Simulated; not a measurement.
# Si12Cl: the cost of one run

Program: an electronic-structure code. Level of theory: DFT PBE+D3(BJ), scalar-relativistic, plane waves, PAW. These are calculated values, not measurements.

### Step 1. The system as given

It takes space group Pm (No. 6, monoclinic). The conventional cell has a = 5.421 Å, b = 7.667 Å, c = 20.788 Å, α = 90.00°, β = 90.00°, γ = 90.00°. Si (site symmetry 1) has 3 Si at 2.32 to 2.35 Å as nearest neighbours. Si (site symmetry m) is surrounded by 3 Si at 2.32 to 2.35 Å. Around Si (site symmetry m) lie 4 Si at 2.31 to 2.32 Å. Si (site symmetry 1) is surrounded by 4 Si at 2.31 to 2.32 Å. Si (site symmetry 1) has 3 Si at 2.29 to 2.31 Å as nearest neighbours. Si (site symmetry m) is surrounded by 3 Si at 2.29 to 2.31 Å. Only part of the 10 independent sites is listed.

As a file:

```cif
data_structure
_symmetry_space_group_name_H-M 'Pm'
_symmetry_Int_Tables_number 6
_cell_length_a 5.4212
_cell_length_b 7.6667
_cell_length_c 20.7878
_cell_angle_alpha 90.000
_cell_angle_beta 90.000
_cell_angle_gamma 90.000
_cell_volume 863.99
loop_
_atom_site_label
_atom_site_type_symbol
_atom_site_symmetry_multiplicity
_atom_site_Wyckoff_symbol
_atom_site_fract_x
_atom_site_fract_y
_atom_site_fract_z
_atom_site_occupancy
Si1 Si 2 c 0.00000 0.75000 0.80758 1
Si2 Si 1 a 0.75000 0.00000 0.80758 1
Si3 Si 1 b 0.75000 0.50000 0.80758 1
Si4 Si 1 a 0.49612 0.00000 0.71780 1
Si5 Si 1 b 0.49612 0.50000 0.71780 1
Si6 Si 2 c 0.25388 0.75000 0.71780 1
Si7 Si 2 c 0.99140 0.75000 0.63018 1
Si8 Si 1 a 0.75860 0.00000 0.63018 1
Si9 Si 1 b 0.75860 0.50000 0.63018 1
Cl1 Cl 1 b 0.65806 0.50000 0.52435 1
```


### Step 3. The grid

Atoms count from 1 in the order of the input.

Cl is moved over the surface cell at a fixed height above a rigid substrate; the origin of the map has the adsorbate above Si9; the height is held at 2.20 Å.

- position of Cl13 along the first surface vector, from above Si9: 6 values from 0.000 to 0.833, periodic
- position of Cl13 along the second surface vector, from above Si9: 6 values from 0.000 to 0.833, periodic

Nothing else is relaxed. Points are written as (first, second).

The two vectors of the plane (Å): (3.833, 0.000, 0.000); (0.000, 5.421, 0.000).

(The set-up runs are not shown.)

### Step 4. Grid point (3/6, 0/6) of the map's two axes

Input file input.yaml:

```yaml
crystal:
  lattice:
    - [7.6666885535, 0.0, 0.0]
    - [0.0, 5.4211674654, 0.0]
    - [0.0, 0.0, 20.7877550826]
  atoms:
    - { symbol: Si, position: [0.25, 0.0, 0.1924209701] }
    - { symbol: Si, position: [0.75, 0.0, 0.1924209701] }
    - { symbol: Si, position: [0.0, 0.25, 0.1924209701] }
    - { symbol: Si, position: [0.5, 0.25, 0.1924209701] }
    - { symbol: Si, position: [0.0, 0.5038841154, 0.2822006338] }
    - { symbol: Si, position: [0.5, 0.5038841154, 0.2822006338] }
    - { symbol: Si, position: [0.25, 0.7461158846, 0.2822006338] }
    - { symbol: Si, position: [0.75, 0.7461158846, 0.2822006338] }
    - { symbol: Si, position: [0.25, 0.0086034078, 0.3698213228] }
    - { symbol: Si, position: [0.75, 0.0086034078, 0.3698213228] }
    - { symbol: Si, position: [0.0, 0.2413965922, 0.3698213228] }
    - { symbol: Si, position: [0.5, 0.2413965922, 0.3698213228] }
    - { symbol: Cl, position: [0.5, 0.0086034078, 0.4756528564], spin: 1.0 }
basis:
  ecutwfc: 420
kpoints:
  mp_grid: { grid: [4, 5, 1] }
hamiltonian:
  xc: pbe
  pseudopotentials: { kind: paw, paw: { folder: soft_1 } }
  dispersion: d3bj
scf:
  occupations: { method: gaussian, width: 0.05 }
output:
  forces: true
  eigenvalues: true
  populations: true
magnetization:
  spin_polarized: true
efield:
  axis: 3
  dipole_correction: true
  ramp_width: 0.04
```

The run is started by

```
dft run input.yaml --threads 2 --pin off --max-ram 6144MiB --backend cpu --events-out ev --progress --plain --runs-dir out
```

**Question.** How long does this run take on 2 threads of Arm Neoverse V2, shared host, and how much memory does it need?

About 2.1 min, with a peak of 1.2 GiB.
